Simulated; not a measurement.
Crystal: Si2Ru.

```xyz
3
Lattice="0.0000 2.8413 2.8413 2.8413 0.0000 2.8413 2.8413 2.8413 0.0000" Properties=species:S:1:pos:R:3 pbc="T T T"
Ru    0.0000    0.0000    0.0000
Si    4.2619    4.2619    4.2619
Si    1.4206    1.4206    1.4206
```

The cell comes from a database or a generator and needn't be the stable form of this composition.

```yaml
Program: an electronic-structure code
Task: relaxation of cell and atoms
Functional: PBEsol
Dispersion: D3(BJ)
Potentials_or_basis: built-in PAW
Cutoff: "420 eV (not typed: the program's choice for these potentials)"
k_mesh: 8 × 8 × 8
Occupations: fermi-dirac, width 0.05 eV
Spin: no spin polarisation
```

At the start: volume 15.29 Å³/atom.

Question: How do energy, volume and symmetry change on relaxing?

Answer: It ends after 5 steps and the volume is 14.50 Å³/atom (-5.2 %); space group Fm-3m (No. 225, to 0.05 Å).

The path:
```
step  energy change (eV)  largest force (eV/Å)  volume (Å³)
   1              0.0000                0.0000        45.88
   2             -0.0724                0.0000        43.36
   3             -0.0727                0.0000        43.53
   4             -0.0727                0.0000        43.51
   5             -0.0722                0.0000        43.51
```

Final structure:
```cif
data_structure
_symmetry_space_group_name_H-M 'P 1'
_symmetry_Int_Tables_number 1
_cell_length_a 3.9480
_cell_length_b 3.9480
_cell_length_c 3.9480
_cell_angle_alpha 60.000
_cell_angle_beta 60.000
_cell_angle_gamma 60.000
_cell_volume 43.51
loop_
_atom_site_label
_atom_site_type_symbol
_atom_site_fract_x
_atom_site_fract_y
_atom_site_fract_z
_atom_site_occupancy
Ru1 Ru 0.00000 0.00000 0.00000 1
Si1 Si 0.75000 0.75000 0.75000 1
Si2 Si 0.25000 0.25000 0.25000 1
```

Caveat: the plane-wave basis is chosen anew once the cell has moved, so the energies of steps on either side of that aren't comparable; pairwise dispersion overbinds metals, which lowers pressure and volume; the PAW data sets come from PBE, with cores solved anew for the run's functional, which leaves a small shift of forces and pressure.

Time and hardware: the PBEsol+D3(BJ) cell relaxation behind this (3 atoms in its input) took 4 s of wall time on 2 threads of Arm Neoverse V1, with a peak memory of 0.32 GiB. Command: `dft run input.yaml --threads 2 --pin off --max-ram 5632MiB --backend cpu --events-out ev --progress --plain --runs-dir out`. The host was shared, and the program was a development build.
